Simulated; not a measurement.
# O: where the electrons are, part 3 of 3

Aim: see in O how the density differs from that of free atoms, which states sit where, how the density follows a moved atom, where a hole goes and where an added electron goes. The geometry is as listed and is not relaxed.

DFT PBE, scalar-relativistic, plane waves, PAW. Earlier steps stand in the parts before.

### Step 6. Removing 0.2 electron a cell

A uniform background keeps the cell neutral, and the atoms stay fixed.

Input file input.yaml:

```yaml
crystal:
  lattice:
    - [4.0441824888, 0.0, 0.0]
    - [0.0, 4.0441824888, 0.0]
    - [0.0, 0.0, 8.7832658222]
  atoms:
    - { symbol: O, position: [0.55591719, 0.3640279, 0.53067136], spin: 0.56 }
    - { symbol: O, position: [0.44408281, 0.6359721, 0.03067136], spin: 0.56 }
    - { symbol: O, position: [0.8640279, 0.94408281, 0.28067136], spin: 0.56 }
    - { symbol: O, position: [0.1359721, 0.05591719, 0.78067136], spin: 0.56 }
    - { symbol: O, position: [0.6359721, 0.44408281, 0.96932864], spin: 0.56 }
    - { symbol: O, position: [0.3640279, 0.55591719, 0.46932864], spin: 0.56 }
    - { symbol: O, position: [0.94408281, 0.8640279, 0.71932864], spin: 0.56 }
    - { symbol: O, position: [0.05591719, 0.1359721, 0.21932864], spin: 0.56 }
magnetization:
  spin_polarized: true
total_charge: 0.2
basis:
  ecutwfc: 420
  fft_grid_basis: typed
kpoints:
  mp_grid: { grid: [6, 6, 4] }
hamiltonian:
  xc: pbe
  pseudopotentials: { kind: paw }
scf:
  occupations: { method: gaussian, width: 0.05 }
output:
  forces: true
  stress: true
  eigenvalues: true
  bader: true
  write_density: true
  volumetric_format: npy
  populations: true
```

The run is started by

```
$ dft run input.yaml --threads 2 --pin off --max-ram 4096MiB --backend cpu --events-out ev --progress --plain --runs-dir out
```

The program printed:

```text
Warning: RAYON_NUM_THREADS=2 ignored (pool sized by the plan → 2); use --threads N
Engine: dft, x86_64-unknown-linux-gnu
Pseudopotentials: kind: paw
Pseudopotential: O, paw, valence charge 6, recommended cutoff 420 eV (normal), O.paw
Functional definition: PBE
  parameter kappa = 0.804
  parameter beta = 0.06672455060314922
  exchange = pbe_x(kappa = kappa, mu = beta*pi^2/3)
  correlation = pbe_c(beta = beta)
Crystal: 8 atoms, lattice volume = 143.654 Å³
Basis set: ecut = 420 eV, 2805 PW (Γ), exchange–correlation on 60×60×120 points (8 copies of the dense FFT grid, shifted against one another)
Bands: 35, of which v1, the nominal top of the filled ones, is band 24 counted from 1 (23 counted from 0)
Symmetry: 8 space group operations
Space group: P41212 (ITA 92), of the structure as read, at distance tolerance 5.2e-5 Å
Magnetic group: BNS 92.111 (UNI 771), of the structure as read, at distance tolerance 5.2e-5 Å
k-points: 30 of 144 (time reversal used)
Non-local potential: O, projectors of the file, l = 0: 2, l = 1: 2, l = 2: 1
PAW form: soft (Blöchl's): semilocal exchange-correlation on the pseudo side does not see the compensation charge
PAW one-centre angular grid: O, 110 points (default); XC on 64 Gauss nodes
Initial density: superposition of atomic densities (chi_scale 0.1, normalization cell)
Starting moments: Σ|m| = 4.48 μB on 8 of 8 sites
Initial wavefunctions: pseudopotential atomic-orbital guess
Functional: x = pbe(κ = 0.804, μ = 0.2195149727645171), c = pbe(β = 0.06672455060314922)
SCF iter   1: F=—  HF=-4518.353742 eV  |F-HF|=—  |Δ(HF+E_count)|=         —  Δρ=7.81e-2 (↑7.81e-2 ↓4.29e-2)  dr2=2.39e0  dr2_m=3.78e0  M=7.800 μB ∫|m|=7.807 μB  β_m=1.00  ethr=3.10e-3  ⟨swp⟩=5.9  Hψ=8170  notcnv=0  defer=15
preconditioner: auto → none  [metal: Δε(μ)=0.015 eV  Ē_g=13.139 eV  σ=0.050 eV  W_gap=0.17  n_scr=30 (ndim 8)  ℏωp=19.5 eV  f_vac=0.216  D(μ)=8.02/eV (n_scr^D=68)  sad-step TF]
SCF iter   2: F=—  HF=-4518.914625 eV  |F-HF|=—  |Δ(HF+E_count)|=   5.61e-1  Δρ=2.76e-2 (↑2.76e-2 ↓1.86e-2)  dr2=1.08e0  dr2_m=8.45e-2  M=7.800 μB ∫|m|=7.898 μB  β_m=1.00  ethr=3.10e-3  ⟨swp⟩=2.5  Hψ=4077  notcnv=0  defer=272
SCF iter   3: F=—  HF=-4518.882235 eV  |F-HF|=—  |Δ(HF+E_count)|=   3.24e-2  Δρ=3.97e-3 (↑3.97e-3 ↓3.86e-3)  dr2=2.84e-2  dr2_m=1.86e-3  M=7.800 μB ∫|m|=7.924 μB  β_m=1.00  ethr=2.27e-3  ⟨swp⟩=2.0  Hψ=3416  notcnv=0  defer=272
SCF iter   4: F=—  HF=-4519.145001 eV  |F-HF|=—  |Δ(HF+E_count)|=   2.63e-1  Δρ=1.43e-3 (↑1.43e-3 ↓1.25e-3)  dr2=4.27e-3  dr2_m=2.37e-4  M=7.800 μB ∫|m|=7.929 μB  β_m=1.00  ethr=5.93e-5  ⟨swp⟩=2.5  Hψ=4000  notcnv=0  defer=272
SCF iter   5: F=—  HF=-4519.281705 eV  |F-HF|=—  |Δ(HF+E_count)|=   1.37e-1  Δρ=5.47e-4 (↑5.47e-4 ↓3.39e-4)  dr2=5.07e-4  dr2_m=6.92e-5  M=7.800 μB ∫|m|=7.932 μB  β_m=0.30  ethr=8.93e-6  ⟨swp⟩=2.0  Hψ=3429  notcnv=0  defer=272
Mixer restart at iter 5: flushing history
spin-set hold released at iteration 5 (site moments contracting): the magnetisation degrees of freedom join the quasi-Newton model from the next iteration; the mixer history was flushed
SCF iter   6: F=—  HF=-4519.351774 eV  |F-HF|=—  |Δ(HF+E_count)|=   7.01e-2  Δρ=4.44e-4 (↑4.44e-4 ↓2.78e-4)  dr2=1.90e-4  dr2_m=9.69e-5  M=7.800 μB ∫|m|=7.934 μB  β_m=0.65  ethr=1.06e-6  ⟨swp⟩=2.0  Hψ=3508  notcnv=0  defer=272
SCF iter   7: F=—  HF=-4519.422632 eV  |F-HF|=—  |Δ(HF+E_count)|=   7.09e-2  Δρ=1.91e-4 (↑1.91e-4 ↓1.79e-4)  dr2=9.74e-7  dr2_m=4.47e-5  M=7.800 μB ∫|m|=7.938 μB  β_m=0.81  ethr=3.97e-7  ⟨swp⟩=3.3  Hψ=4800  notcnv=0  defer=272
SCF iter   8: F=—  HF=-4519.422664 eV  |F-HF|=—  |Δ(HF+E_count)|=   3.19e-5  Δρ=5.04e-5 (↑4.71e-5 ↓5.04e-5)  dr2=1.69e-7  dr2_m=3.07e-6  M=7.800 μB ∫|m|=7.939 μB  β_m=0.90  ethr=2.04e-9  ⟨swp⟩=2.8  Hψ=3675  notcnv=0  defer=272
SCF iter   9: F=—  HF=-4519.422666 eV  |F-HF|=—  |Δ(HF+E_count)|=   2.32e-6  Δρ=8.78e-6 (↑8.78e-6 ↓3.46e-6)  dr2=1.37e-7  dr2_m=1.76e-8  M=7.800 μB ∫|m|=7.939 μB  β_m=0.84  ethr=2.09e-10  ⟨swp⟩=10.7  Hψ=10514  notcnv=0
SCF iter  10: F=-4519.422666 eV  HF=-4519.422666 eV  |F-HF|=1.22e-8  |Δ(HF+E_count)|=   4.65e-8  Δρ=2.16e-6 (↑1.73e-6 ↓2.16e-6)  dr2=1.42e-8  dr2_m=5.12e-10  M=7.800 μB ∫|m|=7.939 μB  ethr=2.09e-10  ⟨swp⟩=3.0  Hψ=7239  notcnv=0
SCF 1 converged in 10 iterations: F = -4519.422666 eV  dr2 = 1.42e-8
SCF converged after 10 iterations
Magnetization: 7.8000 μB (27.8000 up, 20.0000 down)
Absolute magnetization: 7.9430 μB (∫|ρ↑−ρ↓|, with the PAW one-centre terms)
Spin contamination: 0.0169 ħ² per cell (⟨S²⟩ above its minimum at these occupations)
Per-site moments (μB) at R_I (Å): [(0.5485909415594142, 0.504323321286264), (0.5485909415594157, 0.5043233212862644), (0.548590941559415, 0.5043233212862641), (0.5485909415594156, 0.5043233212862643), (0.5485909415594157, 0.5043233212862644), (0.5485909415594148, 0.504323321286264), (0.5485909415594152, 0.5043233212862643), (0.5485909415594151, 0.5043233212862641)]
Free energy (F): -4519.422666 eV
Harris-Foulkes:  -4519.422666 eV  (|F-HF|=1.22e-8)
Internal energy: -4519.412657 eV  (E = F + TS)
E sigma→0 (E₀):  -4519.417662 eV
Entropy (-TS):   -0.010009 eV (-1.251 meV/atom)
Fermi energy:    -1.333579 eV
--- Per-component energies (eV) ---
  E_band       = -521.110675
  E_kinetic    = 1361.267257
  E_local      = -4081.485708  (includes V_loc(G=0)·N_el)
  E_nonlocal   = 390.803935
  E_hartree    = 1407.179181
  E_xc         = -571.050756
  E_vxc        = -726.786742  (∫ρ·V_xc dr)
  E_paw        = -1258.490836  (= ΣΔE_a)
  E_vpaw       = -279.294519  (= ΣTr[D̂ρ^β])
  E_aug_tail   = 0.018614  (compensation charges beyond the density's cutoff)
  E_ewald      = -1767.654345
  E_smearing   = -0.010009  (= −TS)
  E_closure    = -0.000000  (closes the sum)
  E_deformation_potential = 1.103216  (in the stress; not in F)
  Σ components = -4519.422666   (vs F -4519.422666, Δ=0.00e0)
--- Forces (eV/Å), atoms counted from 1 ---
  atom   1  O     -0.46548608     0.47096690    -0.32559182
  atom   2  O      0.46548608    -0.47096690    -0.32559182
  atom   3  O      0.47096690     0.46548608    -0.32559182
  atom   4  O     -0.47096690    -0.46548608    -0.32559182
  atom   5  O     -0.47096690     0.46548608     0.32559182
  atom   6  O      0.47096690    -0.46548608     0.32559182
  atom   7  O      0.46548608     0.47096690     0.32559182
  atom   8  O     -0.46548608    -0.47096690     0.32559182
  max |Σ_I F_I| component: 3.33e-16 eV/Å
--- Stress (GPa, compression-positive) ---
       -0.551666       0.000000       0.000000
        0.000000      -0.551666       0.000000
        0.000000       0.000000       0.471228
  P = ⅓ Tr σ = -0.2107 GPa (-2.107 kbar)
--- Band table (eV; the first three rows and the last of 60) ---
  k-point 0 ↑: bands = ["-27.4412", "-27.3763", "-27.3763", "-27.3156", "-15.3611", "-15.3611", "-15.3541", "-15.3272", "-8.7776", "-8.6426", "-8.6426", "-8.3834", "-8.0651", "-8.0310", "-8.0310", "-7.9941", "-7.8839", "-7.7947", "-7.7908", "-7.7908", "-2.0953", "-2.0818", "-1.9224", "-1.9224", "-1.6021", "-1.5225", "-1.5225", "-1.3122", "5.7317", "6.9002", "6.9002", "8.3209", "8.6787", "9.1863", "9.1863"]
  k-point 1 ↑: bands = ["-27.4361", "-27.4007", "-27.3526", "-27.3201", "-15.3632", "-15.3560", "-15.3530", "-15.3313", "-8.7660", "-8.6934", "-8.5802", "-8.4235", "-8.0523", "-8.0283", "-8.0133", "-7.9928", "-7.8929", "-7.8458", "-7.7807", "-7.7615", "-2.0817", "-2.0455", "-1.9833", "-1.8975", "-1.6157", "-1.6135", "-1.4243", "-1.3224", "5.8200", "6.4474", "7.3804", "8.1848", "8.6942", "8.9147", "9.5509"]
  k-point 2 ↑: bands = ["-27.4218", "-27.4218", "-27.3329", "-27.3329", "-15.3603", "-15.3603", "-15.3414", "-15.3414", "-8.7354", "-8.7354", "-8.5028", "-8.5028", "-8.0435", "-8.0435", "-7.9744", "-7.9744", "-7.8985", "-7.8985", "-7.7607", "-7.7607", "-2.0417", "-2.0417", "-1.9585", "-1.9585", "-1.6351", "-1.6351", "-1.3566", "-1.3566", "6.0709", "6.0709", "7.8354", "7.8354", "8.7595", "8.7595", "9.9231"]
  k-point 29 ↓: bands = ["-26.1839", "-26.1839", "-26.1839", "-26.1839", "-13.6974", "-13.6974", "-13.6974", "-13.6974", "-7.2890", "-7.2890", "-7.2890", "-7.2890", "-6.5441", "-6.5441", "-6.5441", "-6.5441", "-6.2045", "-6.2045", "-6.2045", "-6.2045", "0.5610", "0.5610", "0.5610", "0.5610", "0.9482", "0.9482", "0.9482", "0.9482", "8.6610", "8.6610", "8.6610", "8.6610", "9.3368", "9.3368", "9.3368"]
--- Löwdin populations: 8 sites ---
  site symbol       q [e]    m [muB]
     0      O      5.9248     0.9708
     1      O      5.9248     0.9708
     2      O      5.9248     0.9708
     3      O      5.9248     0.9708
     4      O      5.9248     0.9708
     5      O      5.9248     0.9708
     6      O      5.9248     0.9708
     7      O      5.9248     0.9708
  spilling = 0.008395 (of n_electrons = 47.800000)
--- Bader charges: 8 sites ---
  site symbol  charge [e]  shift [e]    m [muB]
     0      O      0.0250     0.0000     0.9750
     1      O      0.0250     0.0000     0.9750
     2      O      0.0250     0.0000     0.9750
     3      O      0.0250     0.0000     0.9750
     4      O      0.0250     0.0000     0.9750
     5      O      0.0250     0.0000     0.9750
     6      O      0.0250     0.0000     0.9750
     7      O      0.0250     0.0000     0.9750
  estimated error of the sums over rays = 1.7e-5 e
```

Wall time 2.1 min (2 threads of Intel Xeon at 2.50GHz (Skylake/Cascade Lake), shared host); peak memory 0.51 GiB.

Change of density for each electron removed.

Density after less before, for each carrier, in a lattice plane of the grid's cell (edges 4.04 and 8.78 Å, at 0.056 of the third edge), which holds O.

Ten even steps from ' ' (-119.39 × 10⁻³ per Å³) to '@' (14.48 × 10⁻³ per Å³):
```
%%%%%%%%%%%%%%%%%%%%%%%%
%%##%%%%%%%%%%%%%%%%%%%%
##++++##%%%%%%%%%%%%%%%%
##::**%%##%%%%%%%%%%%%%%
%%##  ==##%%%%%%%%%%%%%%
%%%%**##%%%%%%%%%%%%%%%%
%%%%%%%%%%%%%%%%%%%%%%%%
%%%%%%%%%%%%%%%%%%%%%%%%
%%%%%%%%%%%%%%%%%%%%%%%%
%%%%%%%%%%%%%%%%%%%%%%%%
%%%%%%%%%%%%%%%%%%%%%%%%
%%%%%%%%%%%%%%%%%%%%%%%%
%%%%%%%%%%%%%%%%%%##****
%%%%##%%%%%%%%%%####**##
@@##**##%%%%%%%%####%%@@
++++####%%%%%%%%%%%%%%%%
****##%%%%%%%%%%%%%%%%##
%%%%%%%%%%%%%%%%%%%%%%%%
%%%%%%%%%%%%%%%%%%%%%%%%
%%%%%%%%%%%%%%%%%%%%%%%%
```
Columns run along the first of these edges and rows up along the second, over one cell in 12 and 20 even steps from the bottom left corner. Atoms in the plane (fractional): O at (0.14, 0.78).

**Describe the change of density.**

Outside the cores it is densest at the edge of the O core regions. There is almost no counter-flow of charge. The cell's moment goes from 8.00 to 7.80 μB.

### Step 7. Adding 0.2 electron a cell

A uniform background keeps the cell neutral, and the atoms stay fixed.

Input file input.yaml:

```yaml
crystal:
  lattice:
    - [4.0441824888, 0.0, 0.0]
    - [0.0, 4.0441824888, 0.0]
    - [0.0, 0.0, 8.7832658222]
  atoms:
    - { symbol: O, position: [0.55591719, 0.3640279, 0.53067136], spin: 0.56 }
    - { symbol: O, position: [0.44408281, 0.6359721, 0.03067136], spin: 0.56 }
    - { symbol: O, position: [0.8640279, 0.94408281, 0.28067136], spin: 0.56 }
    - { symbol: O, position: [0.1359721, 0.05591719, 0.78067136], spin: 0.56 }
    - { symbol: O, position: [0.6359721, 0.44408281, 0.96932864], spin: 0.56 }
    - { symbol: O, position: [0.3640279, 0.55591719, 0.46932864], spin: 0.56 }
    - { symbol: O, position: [0.94408281, 0.8640279, 0.71932864], spin: 0.56 }
    - { symbol: O, position: [0.05591719, 0.1359721, 0.21932864], spin: 0.56 }
magnetization:
  spin_polarized: true
total_charge: -0.2
basis:
  ecutwfc: 420
  fft_grid_basis: typed
kpoints:
  mp_grid: { grid: [6, 6, 4] }
hamiltonian:
  xc: pbe
  pseudopotentials: { kind: paw }
scf:
  occupations: { method: gaussian, width: 0.05 }
output:
  forces: true
  stress: true
  eigenvalues: true
  bader: true
  write_density: true
  volumetric_format: npy
  populations: true
```

The run is started by

```
$ dft run input.yaml --threads 2 --pin off --max-ram 4096MiB --backend cpu --events-out ev --progress --plain --runs-dir out
```

The program printed, cut to the lines that bear on the results:

```text
Warning: RAYON_NUM_THREADS=2 ignored (pool sized by the plan → 2); use --threads N
[...]
[... 3 set-up lines as earlier in the session ...]
[...]
Crystal: 8 atoms, lattice volume = 143.654 Å³
Basis set: ecut = 420 eV, 2805 PW (Γ), exchange–correlation on 60×60×120 points (8 copies of the dense FFT grid, shifted against one another)
[...]
  spilling = 0.008279 (of n_electrons = 48.200000)
--- Bader charges: 8 sites ---
  site symbol  charge [e]  shift [e]    m [muB]
     0      O     -0.0250     0.0000     0.9750
     1      O     -0.0250     0.0000     0.9750
     2      O     -0.0250     0.0000     0.9750
     3      O     -0.0250     0.0000     0.9750
     4      O     -0.0250     0.0000     0.9750
     5      O     -0.0250     0.0000     0.9750
     6      O     -0.0250     0.0000     0.9750
     7      O     -0.0250     0.0000     0.9750
  estimated error of the sums over rays = 1.8e-5 e
```

It took 1.8 min on 2 threads of Intel Xeon at 2.50GHz (Skylake/Cascade Lake), shared host; peak memory 0.51 GiB.

### Step 8. Summary of results

What follows sums up all 3 parts.

```
                         quantity             value
                  gap on the mesh           1.35 eV
                         pressure           0.6 GPa
                           moment      8.00 μB/cell
      the top of the valence band  O 2p (over 95 %)
the bottom of the conduction band  O 2p (over 95 %)
stiffness against the shift of O7        24.9 eV/Å²
```

**Reading.** O–O (1.22 Å): Δρ is +0.32 e/Å³ at the midpoint, where it peaks: charge gathers in the bond, as in covalent bonding. Outside the cores the change of density is densest at the edge of the O core regions.

The gaps are Kohn-Sham values of a semilocal functional, not quasiparticle or optical gaps. Such gaps usually fall short of the measured ones.
